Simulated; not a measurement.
# HfZrTe4: a closer look at a trial structure, part 2 of 3

This session takes a relaxed cell of HfZrTe4 and sets out to see whether it has a gap, which orbitals make up the states near it and how charge is shared, tighten the relaxation, compute its phonons and repeat the electronic structure at other levels of theory.

DFT PBE, scalar-relativistic, plane waves, PAW. Earlier steps stand in the parts before.

## Step 3: Relaxing to 0.001 eV/Å, on the response runs' mesh and smearing

input.yaml reads:

```yaml
crystal:
  lattice:
    - [3.9725304612, 0.0, 0.0]
    - [-1.9862652306, 3.4403122967, 0.0]
    - [0.0, 0.0, 14.2522899355]
  atoms:
    - { symbol: Zr, position: [0.0, 0.0, 0.0] }
    - { symbol: Hf, position: [0.0, 0.0, 0.5] }
    - { symbol: Te, position: [0.3333333333, 0.6666666667, 0.1263789175] }
    - { symbol: Te, position: [0.3333333333, 0.6666666667, 0.6244573309] }
    - { symbol: Te, position: [0.6666666667, 0.3333333333, 0.3755426691] }
    - { symbol: Te, position: [0.6666666667, 0.3333333333, 0.8736210825] }
basis:
  ecutwfc: 420
kpoints:
  mp_grid: { grid: [12, 12, 4] }
hamiltonian:
  xc: pbe
scf:
  occupations: { method: fermi_dirac, width: 0.15 }
output:
  forces: true
  stress: true
  eigenvalues: true
relax:
  adjacent_minimum: "off"
  f_tol: 0.001
  max_steps: 60
  cell: { stress_tol: 0.01 }
```

The run is started by

```bash
$ dft run input.yaml --threads 1 --pin off --max-ram 2560MiB --backend cpu --events-out ev --progress --plain --runs-dir out
```

What it wrote:

```text
Warning: RAYON_NUM_THREADS=1 ignored (pool sized by the plan → 1); use --threads N
band count auto-derived: 63 (N_el = 102.0; filled up to band 51; 62 by the electrons, moments and atoms)
Engine: dft, x86_64-unknown-linux-gnu
Pseudopotentials: kind: paw
Pseudopotential: Zr, paw, valence charge 12, recommended cutoff 420 eV (normal), Zr.paw
Pseudopotential: Hf, paw, valence charge 26, recommended cutoff 420 eV (normal), Hf.paw
Pseudopotential: Te, paw, valence charge 16, recommended cutoff 420 eV (normal), Te.paw
Functional definition: PBE
  parameter kappa = 0.804
  parameter beta = 0.06672455060314922
  exchange = pbe_x(kappa = kappa, mu = beta*pi^2/3)
  correlation = pbe_c(beta = beta)
Crystal: 6 atoms, lattice volume = 194.782 Å³
Basis set: ecut = 420 eV, 3863 PW (Γ), exchange–correlation on 54×54×192 points (8 copies of the dense FFT grid, shifted against one another)
Bands: 63, of which v1, the nominal top of the filled ones, is band 51 counted from 1 (50 counted from 0)
Symmetry: 12 space group operations
Space group: P-3m1 (ITA 164), of the structure as read, at distance tolerance 5.8e-5 Å
k-points: 69 of 576
Non-local potential: Zr, projectors of the file, l = 0: 3, l = 1: 2, l = 2: 2, l = 3: 2
Non-local potential: Hf, projectors of the file, l = 0: 3, l = 1: 2, l = 2: 2, l = 3: 3
Non-local potential: Te, projectors of the file, l = 0: 2, l = 1: 2, l = 2: 2, l = 3: 2
PAW form: soft (Blöchl's): semilocal exchange-correlation on the pseudo side does not see the compensation charge
PAW one-centre angular grid: Zr, 590 points (default); XC on 64 Gauss nodes
PAW one-centre angular grid: Hf, 590 points (default); XC on 64 Gauss nodes
PAW one-centre angular grid: Te, 590 points (default); XC on 64 Gauss nodes
Initial density: superposition of atomic densities (neutral atoms: chi_scale 0, normalization atom), corrected by the library's trained network
Initial wavefunctions: pseudopotential atomic-orbital guess
Functional: x = pbe(κ = 0.804, μ = 0.2195149727645171), c = pbe(β = 0.06672455060314922)
SCF iter   1: F=—  HF=-47830.244899 eV  |F-HF|=—  |Δ(HF+E_count)|=         —  Δρ=1.61e-3  dr2=5.41e-3  ethr=1.77e-3  ⟨swp⟩=6.7  Hψ=16010  notcnv=0
preconditioner: auto → LDOS  [metal: Δε(μ)=0.002 eV  Ē_g=9.952 eV  σ=0.150 eV  W_gap=0.00  n_scr=52 (ndim 8)  ℏωp=18.0 eV  f_vac=0.081  D(μ)=1.62/eV (n_scr^D=4)  β→1.0]
SCF iter   2: F=—  HF=-47830.246313 eV  |F-HF|=—  |Δ(HF+E_count)|=   1.41e-3  Δρ=5.74e-4  dr2=1.42e-3  ethr=5.31e-6  ⟨swp⟩=2.5  Hψ=8641  notcnv=0
SCF iter   3: F=—  HF=-47830.246093 eV  |F-HF|=—  |Δ(HF+E_count)|=   2.20e-4  Δρ=3.43e-4  dr2=6.88e-4  ethr=1.40e-6  ⟨swp⟩=2.0  Hψ=7749  notcnv=0
SCF iter   4: F=—  HF=-47830.245944 eV  |F-HF|=—  |Δ(HF+E_count)|=   1.49e-4  Δρ=9.20e-5  dr2=2.79e-5  ethr=6.75e-7  ⟨swp⟩=3.0  Hψ=7974  notcnv=0
SCF iter   5: F=—  HF=-47830.245913 eV  |F-HF|=—  |Δ(HF+E_count)|=   3.10e-5  Δρ=1.70e-5  dr2=2.29e-6  ethr=2.73e-8  ⟨swp⟩=2.0  Hψ=7735  notcnv=0
SCF iter   6: F=-47830.245913 eV  HF=-47830.245913 eV  |F-HF|=4.80e-8  |Δ(HF+E_count)|=   8.27e-8  Δρ=4.67e-6  dr2=8.43e-8  ethr=9.80e-11  ⟨swp⟩=5.8  Hψ=20114  notcnv=0
SCF 1 converged in 6 iterations: F = -47830.245913 eV  dr2 = 8.43e-8
relax step   1: F+E_penalty+E_count = -47830.24591275 eV  Δ(F+E_penalty+E_count) = +0.000e0 eV  max|allowed force component| = 2.258e-2 eV/Å  Δτ_max = 0.0000 Å  P = -0.011 GPa  Ω = 194.782 Å³  (6 SCF iters, dr2 threshold 1.00e-7 eV, accepted)
Crystal: 6 atoms, lattice volume = 193.376 Å³
Basis set: ecut = 420 eV, 3851 PW (Γ), exchange–correlation on 54×54×192 points (8 copies of the dense FFT grid, shifted against one another)
Initial density: handed on by an earlier stage of this run
Initial wavefunctions: those handed on with the density
iter 1 solved again at ethr=1.23e-5 eV; its pass at ethr=3.10e-3 eV (dr2=1.26e-2 eV) is discarded
SCF iter   1: F=—  HF=-47830.247821 eV  |F-HF|=—  |Δ(HF+E_count)|=         —  Δρ=1.17e-3  dr2=1.38e-2  ethr=1.23e-5  ⟨swp⟩=2.0  Hψ=16797  notcnv=0
preconditioner: auto → LDOS  [metal: Δε(μ)=0.023 eV  Ē_g=9.961 eV  σ=0.150 eV  W_gap=0.04  n_scr=52 (ndim 8)  ℏωp=18.1 eV  f_vac=0.072  D(μ)=1.68/eV (n_scr^D=4)  β→1.0]
SCF iter   2: F=—  HF=-47830.251370 eV  |F-HF|=—  |Δ(HF+E_count)|=   3.55e-3  Δρ=1.79e-3  dr2=3.41e-2  ethr=1.23e-5  ⟨swp⟩=2.0  Hψ=7899  notcnv=0  recentre
SCF iter   3: F=—  HF=-47830.245843 eV  |F-HF|=—  |Δ(HF+E_count)|=   5.53e-3  Δρ=1.82e-4  dr2=1.91e-4  ethr=1.23e-5  ⟨swp⟩=2.0  Hψ=7759  notcnv=0
SCF iter   4: F=—  HF=-47830.245824 eV  |F-HF|=—  |Δ(HF+E_count)|=   1.88e-5  Δρ=2.48e-5  dr2=1.23e-6  ethr=1.87e-7  ⟨swp⟩=2.0  Hψ=5154  notcnv=0
SCF iter   5: F=—  HF=-47830.245810 eV  |F-HF|=—  |Δ(HF+E_count)|=   1.44e-5  Δρ=1.06e-5  dr2=2.17e-7  ethr=1.20e-9  ⟨swp⟩=2.3  Hψ=8051  notcnv=0
SCF iter   6: F=—  HF=-47830.245810 eV  |F-HF|=—  |Δ(HF+E_count)|=   2.23e-7  Δρ=3.02e-6  dr2=4.88e-8  ethr=2.13e-10  ⟨swp⟩=2.3  Hψ=8006  notcnv=0
SCF iter   7: F=-47830.245810 eV  HF=-47830.245810 eV  |F-HF|=3.78e-10  |Δ(HF+E_count)|=   7.89e-9  Δρ=1.00e-6  dr2=1.94e-9  ethr=3.12e-11  ⟨swp⟩=6.0  Hψ=15560  notcnv=0
SCF 2 converged in 7 iterations: F = -47830.245810 eV  dr2 = 1.94e-9
relax step   2: F+E_penalty+E_count = -47830.24580960 eV  Δ(F+E_penalty+E_count) = +1.031e-4 eV  max|allowed force component| = 5.188e-2 eV/Å  Δτ_max = 0.0153 Å  P = -0.097 GPa  Ω = 193.376 Å³  energy of the carried Pulay correction = +2.147e-4 eV  (7 SCF iters, dr2 threshold 3.19e-8 eV, rejected (line search))
Crystal: 6 atoms, lattice volume = 194.031 Å³
iter 1 solved again at ethr=2.98e-6 eV; its pass at ethr=3.10e-3 eV (dr2=3.04e-3 eV) is discarded
SCF iter   1: F=—  HF=-47830.246920 eV  |F-HF|=—  |Δ(HF+E_count)|=         —  Δρ=5.93e-4  dr2=3.23e-3  ethr=2.98e-6  ⟨swp⟩=2.0  Hψ=16706  notcnv=0
preconditioner: auto → LDOS  [metal: Δε(μ)=0.016 eV  Ē_g=9.957 eV  σ=0.150 eV  W_gap=0.03  n_scr=52 (ndim 8)  ℏωp=18.1 eV  f_vac=0.077  D(μ)=1.60/eV (n_scr^D=4)  β→1.0]
SCF iter   2: F=—  HF=-47830.247901 eV  |F-HF|=—  |Δ(HF+E_count)|=   9.81e-4  Δρ=9.20e-4  dr2=8.95e-3  ethr=2.98e-6  ⟨swp⟩=2.1  Hψ=7899  notcnv=0  recentre
SCF iter   3: F=—  HF=-47830.246442 eV  |F-HF|=—  |Δ(HF+E_count)|=   1.46e-3  Δρ=1.12e-4  dr2=7.94e-5  ethr=2.98e-6  ⟨swp⟩=2.0  Hψ=7792  notcnv=0
SCF iter   4: F=—  HF=-47830.246415 eV  |F-HF|=—  |Δ(HF+E_count)|=   2.66e-5  Δρ=1.44e-5  dr2=4.77e-7  ethr=7.78e-8  ⟨swp⟩=2.0  Hψ=5045  notcnv=0
SCF iter   5: F=—  HF=-47830.246412 eV  |F-HF|=—  |Δ(HF+E_count)|=   3.07e-6  Δρ=6.29e-6  dr2=8.05e-8  ethr=4.68e-10  ⟨swp⟩=2.3  Hψ=8068  notcnv=0
SCF iter   6: F=—  HF=-47830.246412 eV  |F-HF|=—  |Δ(HF+E_count)|=   4.07e-8  Δρ=2.34e-6  dr2=1.11e-8  ethr=7.89e-11  ⟨swp⟩=2.0  Hψ=7814  notcnv=0
SCF iter   7: F=—  HF=-47830.246412 eV  |F-HF|=—  |Δ(HF+E_count)|=  1.46e-10  Δρ=6.23e-7  dr2=6.27e-10  ethr=1.09e-11  ⟨swp⟩=2.0  Hψ=7740  notcnv=0
SCF iter   8: F=—  HF=-47830.246412 eV  |F-HF|=—  |Δ(HF+E_count)|=  3.27e-10  Δρ=1.38e-7  dr2=3.17e-11  ethr=1.00e-12  ⟨swp⟩=2.0  Hψ=7953  notcnv=0
SCF iter   9: F=—  HF=-47830.246412 eV  |F-HF|=—  |Δ(HF+E_count)|=  3.64e-11  Δρ=3.67e-8  dr2=4.54e-12  ethr=1.00e-12  ⟨swp⟩=7.1  Hψ=20097  notcnv=0
SCF iter  10: F=-47830.246412 eV  HF=-47830.246412 eV  |F-HF|=0.00e0  |Δ(HF+E_count)|=  1.46e-11  Δρ=1.38e-8  dr2=3.08e-13  ethr=1.00e-12  ⟨swp⟩=5.0  Hψ=16076  notcnv=0
SCF 3 converged in 10 iterations: F = -47830.246412 eV  dr2 = 3.08e-13
relax step   3: F+E_penalty+E_count = -47830.24641186 eV  Δ(F+E_penalty+E_count) = -4.991e-4 eV  max|allowed force component| = 1.808e-3 eV/Å  Δτ_max = 0.0066 Å  P = -0.010 GPa  Ω = 194.031 Å³  energy of the carried Pulay correction = +1.145e-4 eV  (10 SCF iters, accepted)
Crystal: 6 atoms, lattice volume = 193.965 Å³
iter 1 solved again at ethr=1.64e-8 eV; its pass at ethr=3.10e-3 eV (dr2=1.67e-5 eV) is discarded
SCF iter   1: F=—  HF=-47830.246444 eV  |F-HF|=—  |Δ(HF+E_count)|=         —  Δρ=4.11e-5  dr2=1.73e-5  ethr=1.64e-8  ⟨swp⟩=2.1  Hψ=17374  notcnv=0
preconditioner: auto → LDOS  [metal: Δε(μ)=0.005 eV  Ē_g=9.960 eV  σ=0.150 eV  W_gap=0.01  n_scr=52 (ndim 8)  ℏωp=18.1 eV  f_vac=0.076  D(μ)=1.62/eV (n_scr^D=4)  β→1.0]
SCF iter   2: F=—  HF=-47830.246432 eV  |F-HF|=—  |Δ(HF+E_count)|=   1.16e-5  Δρ=6.55e-5  dr2=4.66e-5  ethr=1.64e-8  ⟨swp⟩=2.0  Hψ=7896  notcnv=0
SCF iter   3: F=—  HF=-47830.246423 eV  |F-HF|=—  |Δ(HF+E_count)|=   8.56e-6  Δρ=3.65e-6  dr2=8.54e-8  ethr=1.64e-8  ⟨swp⟩=2.0  Hψ=7483  notcnv=0
SCF iter   4: F=—  HF=-47830.246424 eV  |F-HF|=—  |Δ(HF+E_count)|=   7.30e-7  Δρ=1.08e-6  dr2=2.62e-9  ethr=8.38e-11  ⟨swp⟩=2.0  Hψ=7885  notcnv=0
SCF iter   5: F=—  HF=-47830.246424 eV  |F-HF|=—  |Δ(HF+E_count)|=   1.34e-9  Δρ=3.62e-7  dr2=5.68e-10  ethr=1.00e-12  ⟨swp⟩=6.0  Hψ=18692  notcnv=0
SCF iter   6: F=-47830.246424 eV  HF=-47830.246424 eV  |F-HF|=7.28e-12  |Δ(HF+E_count)|=  2.40e-10  Δρ=1.01e-7  dr2=2.68e-11  ethr=1.00e-12  ⟨swp⟩=4.1  Hψ=13781  notcnv=0
SCF 4 converged in 6 iterations: F = -47830.246424 eV  dr2 = 2.68e-11
relax step   4: F+E_penalty+E_count = -47830.24642418 eV  Δ(F+E_penalty+E_count) = -1.233e-5 eV  max|allowed force component| = 3.651e-4 eV/Å  Δτ_max = 0.0005 Å  P = -0.003 GPa  Ω = 193.965 Å³  energy of the carried Pulay correction = +1.246e-4 eV  (6 SCF iters, dr2 threshold 4.23e-10 eV, accepted)
Crystal: 6 atoms, lattice volume = 193.897 Å³
iter 1 solved again at ethr=1.50e-8 eV; its pass at ethr=3.10e-3 eV (dr2=1.53e-5 eV) is discarded
SCF iter   1: F=—  HF=-47830.246453 eV  |F-HF|=—  |Δ(HF+E_count)|=         —  Δρ=4.35e-5  dr2=1.56e-5  ethr=1.50e-8  ⟨swp⟩=2.2  Hψ=17757  notcnv=0
preconditioner: auto → LDOS  [metal: Δε(μ)=0.005 eV  Ē_g=9.960 eV  σ=0.150 eV  W_gap=0.01  n_scr=52 (ndim 8)  ℏωp=18.1 eV  f_vac=0.075  D(μ)=1.62/eV (n_scr^D=4)  β→1.0]
SCF iter   2: F=—  HF=-47830.246439 eV  |F-HF|=—  |Δ(HF+E_count)|=   1.40e-5  Δρ=6.53e-5  dr2=4.34e-5  ethr=1.50e-8  ⟨swp⟩=2.1  Hψ=7899  notcnv=0
SCF iter   3: F=—  HF=-47830.246432 eV  |F-HF|=—  |Δ(HF+E_count)|=   7.30e-6  Δρ=3.79e-6  dr2=1.07e-7  ethr=1.50e-8  ⟨swp⟩=2.0  Hψ=7759  notcnv=0
SCF iter   4: F=—  HF=-47830.246436 eV  |F-HF|=—  |Δ(HF+E_count)|=   3.75e-6  Δρ=1.01e-6  dr2=2.13e-9  ethr=1.05e-10  ⟨swp⟩=2.0  Hψ=6090  notcnv=0
SCF iter   5: F=—  HF=-47830.246436 eV  |F-HF|=—  |Δ(HF+E_count)|=  7.42e-10  Δρ=4.67e-7  dr2=6.90e-10  ethr=2.09e-12  ⟨swp⟩=2.8  Hψ=8220  notcnv=0
SCF iter   6: F=—  HF=-47830.246436 eV  |F-HF|=—  |Δ(HF+E_count)|=  4.00e-10  Δρ=1.05e-7  dr2=2.37e-11  ethr=1.00e-12  ⟨swp⟩=2.0  Hψ=7763  notcnv=0
SCF iter   7: F=-47830.246436 eV  HF=-47830.246436 eV  |F-HF|=7.28e-12  |Δ(HF+E_count)|=    0.00e0  Δρ=2.93e-8  dr2=1.60e-12  ethr=1.00e-12  ⟨swp⟩=6.2  Hψ=18219  notcnv=0
SCF 5 converged in 7 iterations: F = -47830.246436 eV  dr2 = 1.60e-12
relax step   5: F+E_penalty+E_count = -47830.24643585 eV  Δ(F+E_penalty+E_count) = -1.167e-5 eV  max|allowed force component| = 5.164e-4 eV/Å  Δτ_max = 0.0006 Å  P = +0.002 GPa  Ω = 193.897 Å³  energy of the carried Pulay correction = +1.350e-4 eV  (7 SCF iters, accepted)
Initial wavefunctions: pseudopotential atomic-orbital guess (no wavefunctions were taken with the density)
iter 1 solved again at ethr=3.90e-7 eV; its pass at ethr=3.10e-3 eV (dr2=3.98e-4 eV) is discarded
SCF iter   1: F=—  HF=-47830.246312 eV  |F-HF|=—  |Δ(HF+E_count)|=         —  Δρ=4.66e-6  dr2=7.18e-9  ethr=3.90e-7  ⟨swp⟩=3.6  Hψ=26785  notcnv=0
eigensolver tolerance schedule: the retry pair's looser diagonalisation over-reported the residual by 55377.55 of it (diagonalisation noise at an unbounded share of the residual, at the tolerance the schedule requests for it); recorded, not acted on — ethr = c·dr2/N_el stays at c = 1.0e-1
SCF iter   2: F=—  HF=-47830.246296 eV  |F-HF|=—  |Δ(HF+E_count)|=   1.53e-5  Δρ=2.18e-6  dr2=1.11e-8  ethr=7.04e-12  ⟨swp⟩=3.9  Hψ=12290  notcnv=0
SCF iter   3: F=—  HF=-47830.246296 eV  |F-HF|=—  |Δ(HF+E_count)|=   1.56e-8  Δρ=1.38e-6  dr2=4.76e-9  ethr=7.04e-12  ⟨swp⟩=3.0  Hψ=8448  notcnv=0
SCF iter   4: F=—  HF=-47830.246296 eV  |F-HF|=—  |Δ(HF+E_count)|=   2.36e-9  Δρ=2.85e-7  dr2=2.11e-10  ethr=4.67e-12  ⟨swp⟩=2.0  Hψ=7816  notcnv=0
SCF iter   5: F=—  HF=-47830.246296 eV  |F-HF|=—  |Δ(HF+E_count)|=  3.64e-11  Δρ=9.59e-8  dr2=4.03e-11  ethr=1.00e-12  ⟨swp⟩=1.3  Hψ=4403  notcnv=0
SCF iter   6: F=—  HF=-47830.246296 eV  |F-HF|=—  |Δ(HF+E_count)|=    0.00e0  Δρ=3.54e-8  dr2=3.01e-12  ethr=1.00e-12  ⟨swp⟩=1.0  Hψ=4347  notcnv=0
SCF iter   7: F=-47830.246296 eV  HF=-47830.246296 eV  |F-HF|=1.46e-11  |Δ(HF+E_count)|=  7.28e-12  Δρ=9.59e-9  dr2=1.49e-13  ethr=1.00e-12  ⟨swp⟩=6.1  Hψ=17352  notcnv=0
SCF 6 converged in 7 iterations: F = -47830.246296 eV  dr2 = 1.49e-13
relax step   6: F+E_penalty+E_count = -47830.24629626 eV  Δ(F+E_penalty+E_count) = +1.396e-4 eV  max|allowed force component| = 5.313e-4 eV/Å  Δτ_max = 0.0000 Å  P = +0.002 GPa  Ω = 193.897 Å³  stress off target by 2.83e-3 GPa  SCF on the basis re-selected at this cell (its energy is not comparable with the rows above)  (7 SCF iters)
basis re-selected at this cell: Δ(F+E_penalty+E_count) = +1.396e-4 eV, ΔP = -0.000 GPa vs the last step (what re-selecting the basis moved, of the pressure what is left beyond the Pulay correction that the steps carried, after the strain that the cell walked since its last selection, with what the two solves' SCF thresholds leave and, on support functions, any second-order correction that the steps lacked; it is no measure of the basis error at this ecutwfc). This SCF's stress stands 2.83e-3 GPa from its target on what of the cell is left free (relax.cell.stress_tol is 1.00e-2 GPa) and its largest allowed force component is 5.31e-4 eV/Å (relax.f_tol is 1.00e-3 eV/Å): within both
SCF converged after 7 iterations
Free energy (F): -47830.246296 eV
Harris-Foulkes:  -47830.246296 eV  (|F-HF|=1.46e-11)
Internal energy: -47830.117823 eV  (E = F + TS)
E sigma→0 (E₀):  -47830.182060 eV
Entropy (-TS):   -0.128473 eV (-21.412 meV/atom)
Fermi energy:    9.502644 eV
--- Per-component energies (eV) ---
  E_band       = -1385.500966
  E_kinetic    = 1473.083165
  E_local      = -15869.396483  (includes V_loc(G=0)·N_el)
  E_nonlocal   = -2405.374854
  E_hartree    = 8231.794336
  E_xc         = -957.369859
  E_vxc        = -871.724808  (∫ρ·V_xc dr)
  E_paw        = -28530.513948  (= ΣΔE_a)
  E_vpaw       = -175.675935  (= ΣTr[D̂ρ^β])
  E_aug_tail   = -0.000763  (compensation charges beyond the density's cutoff)
  E_ewald      = -9772.339417
  E_smearing   = -0.128473  (= −TS)
  E_closure    = -0.000000  (closes the sum)
  Σ components = -47830.246296   (vs F -47830.246296, Δ=0.00e0)
--- Forces (eV/Å), atoms counted from 1 ---
  atom   1  Zr     0.00000000     0.00000000     0.00000000
  atom   2  Hf     0.00000000     0.00000000     0.00000000
  atom   3  Te    -0.00000000     0.00000000     0.00003994
  atom   4  Te    -0.00000000     0.00000000     0.00053132
  atom   5  Te     0.00000000     0.00000000    -0.00053132
  atom   6  Te     0.00000000     0.00000000    -0.00003994
  max |Σ_I F_I| component: 2.71e-20 eV/Å
--- Stress (GPa, compression-positive) ---
        0.002834      -0.000000      -0.000000
       -0.000000       0.002834       0.000000
       -0.000000       0.000000      -0.000419
  P = ⅓ Tr σ = 0.0017 GPa (0.017 kbar)
--- Band table (eV; the first three rows and the last of 69) ---
  k-point 0: bands = ["-53.3647", "-40.0648", "-26.8397", "-26.8397", "-26.8364", "-26.8364", "-26.8205", "-26.8205", "-26.8198", "-26.8198", "-26.8115", "-26.8109", "-26.7707", "-26.7707", "-26.7692", "-26.7692", "-26.7515", "-26.7515", "-26.7509", "-26.7509", "-26.7410", "-26.7404", "-21.9697", "-21.9697", "-21.9686", "-18.0713", "-18.0390", "-18.0390", "-3.3613", "-3.3388", "-3.3366", "-3.3240", "-3.3240", "-3.3187", "-3.3187", "-2.4301", "-2.0380", "-1.5329", "-1.1881", "4.7240", "5.8083", "7.2837", "7.5250", "7.5250", "7.6198", "7.6198", "9.2696", "9.8380", "9.8380", "10.0055", "10.0055", "10.2411", "10.2846", "10.2846", "10.4970", "10.4970", "10.8353", "13.2479", "13.2479", "13.6898", "13.6898", "13.9049", "14.0966"]
  k-point 1: bands = ["-53.3647", "-40.0648", "-26.8397", "-26.8397", "-26.8364", "-26.8364", "-26.8205", "-26.8205", "-26.8198", "-26.8198", "-26.8115", "-26.8109", "-26.7707", "-26.7707", "-26.7692", "-26.7692", "-26.7515", "-26.7515", "-26.7509", "-26.7509", "-26.7410", "-26.7404", "-21.9697", "-21.9697", "-21.9686", "-18.0713", "-18.0390", "-18.0390", "-3.3613", "-3.3388", "-3.3366", "-3.3240", "-3.3240", "-3.3187", "-3.3187", "-2.4219", "-2.0665", "-1.4767", "-1.2255", "4.8151", "5.5909", "7.5265", "7.5265", "7.6030", "7.6180", "7.6180", "8.9111", "9.8528", "9.8528", "9.9894", "9.9894", "10.2847", "10.2847", "10.4279", "10.4970", "10.4970", "10.8017", "13.2727", "13.2727", "13.6618", "13.6618", "14.0536", "14.1618"]
  k-point 2: bands = ["-53.3647", "-40.0648", "-26.8397", "-26.8397", "-26.8364", "-26.8364", "-26.8205", "-26.8205", "-26.8198", "-26.8198", "-26.8115", "-26.8109", "-26.7707", "-26.7707", "-26.7692", "-26.7692", "-26.7515", "-26.7515", "-26.7509", "-26.7509", "-26.7410", "-26.7404", "-21.9697", "-21.9697", "-21.9686", "-18.0713", "-18.0390", "-18.0390", "-3.3613", "-3.3388", "-3.3366", "-3.3240", "-3.3240", "-3.3187", "-3.3187", "-2.4128", "-2.0934", "-1.3965", "-1.2892", "4.9679", "5.3397", "7.5281", "7.5281", "7.6161", "7.6161", "8.2344", "8.2597", "9.8723", "9.8723", "9.9687", "9.9687", "10.2848", "10.2848", "10.4970", "10.4970", "10.6081", "10.7274", "13.3016", "13.3016", "13.6298", "13.6298", "14.1273", "14.2639"]
  k-point 68: bands = ["-53.3630", "-40.0584", "-26.8391", "-26.8356", "-26.8356", "-26.8343", "-26.8211", "-26.8211", "-26.8203", "-26.8197", "-26.8084", "-26.8084", "-26.7693", "-26.7674", "-26.7674", "-26.7661", "-26.7521", "-26.7521", "-26.7512", "-26.7511", "-26.7379", "-26.7379", "-22.0178", "-22.0178", "-21.9454", "-18.1125", "-18.1125", "-18.0381", "-3.3504", "-3.3491", "-3.3259", "-3.3259", "-3.3252", "-3.3252", "-3.3184", "-0.8963", "-0.8963", "-0.7666", "-0.7666", "5.3325", "5.8807", "5.8807", "5.9225", "6.0610", "6.0610", "7.0358", "7.2208", "7.3567", "7.3567", "7.4212", "7.4212", "11.0842", "11.1161", "11.3139", "11.3139", "11.5782", "11.5782", "13.0761", "13.0761", "13.4099", "13.4099", "14.0926", "14.5448"]
--- Relaxed structure (5 steps of the walk, 4 accepted, 1 SCFs on fresh bases) ---
  F+E_penalty+E_count = -47830.24629626 eV   max|allowed force component| = 5.313e-4 eV/Å   (the final SCF, on the basis selected at the relaxed cell)
  cell:  # Å, volume = 193.8970 Å³
    - [3.9655256861396047, 0.0, -7.039198283674229e-34]
    - [-1.9827628430698023, 3.434245983556614, 1.7802116398305385e-32]
    - [-2.52546068135602e-33, 7.229131200381608e-32, 14.237667906432657]
  atoms:
    - { symbol: Zr, position: [2.0529944933505337e-34, 1.5472596424374154e-34, 2.0919838059907794e-20] }
    - { symbol: Hf, position: [2.4120280424671552e-34, 1.7805148649154352e-34, 0.5] }
    - { symbol: Te, position: [0.33333333333333326, 0.6666666666666665, 0.12689633567347136] }
    - { symbol: Te, position: [0.33333333333333326, 0.6666666666666665, 0.6249756237075782] }
    - { symbol: Te, position: [0.6666666666666666, 0.33333333333333326, 0.3750243762924218] }
    - { symbol: Te, position: [0.6666666666666666, 0.33333333333333326, 0.8731036643265286] }
```

Wall time 4.9 min (1 thread of Intel Xeon Platinum 8375C at 2.90GHz (Ice Lake), shared host); peak memory 0.93 GiB.

Step by step:

| step | E - E(step 1) (eV/cell) | largest force component (eV/Å) | pressure (GPa) | volume (Å³) |
| --- | --- | --- | --- | --- |
| 1 | 0.0000 | 0.0226 | -0.01 | 194.78 |
| 2 | 0.0001 | 0.0519 | -0.10 | 193.38 |
| 3 | -0.0005 | 0.0018 | -0.01 | 194.03 |
| 4 | -0.0005 | 0.0004 | 0.00 | 193.97 |
| 5 | -0.0005 | 0.0005 | 0.00 | 193.90 |
| 6 | -0.0004 | 0.0005 | 0.00 | 193.90 |

Step 1 is the start. Step 6 repeats the geometry before it on a plane-wave basis chosen anew for that cell, so its energy need not be comparable with the rows above. Step 2 was tried and not accepted.

|  | before | after | change |
| --- | --- | --- | --- |
| a (Å) | 3.973 | 3.966 | -0.2 % |
| b (Å) | 3.973 | 3.966 | -0.2 % |
| c (Å) | 14.252 | 14.238 | -0.1 % |
| volume (Å³/atom) | 32.46 | 32.32 | -0.5 % |
| shortest distance (Å) | 2.899 | 2.900 | 0.0 % |
| space group (0.01 Å) | P-3m1 | P-3m1 | same |

The run keeps the 12 symmetry operations of the start, so it could not have lowered the symmetry.

[end of part 2 of 3]
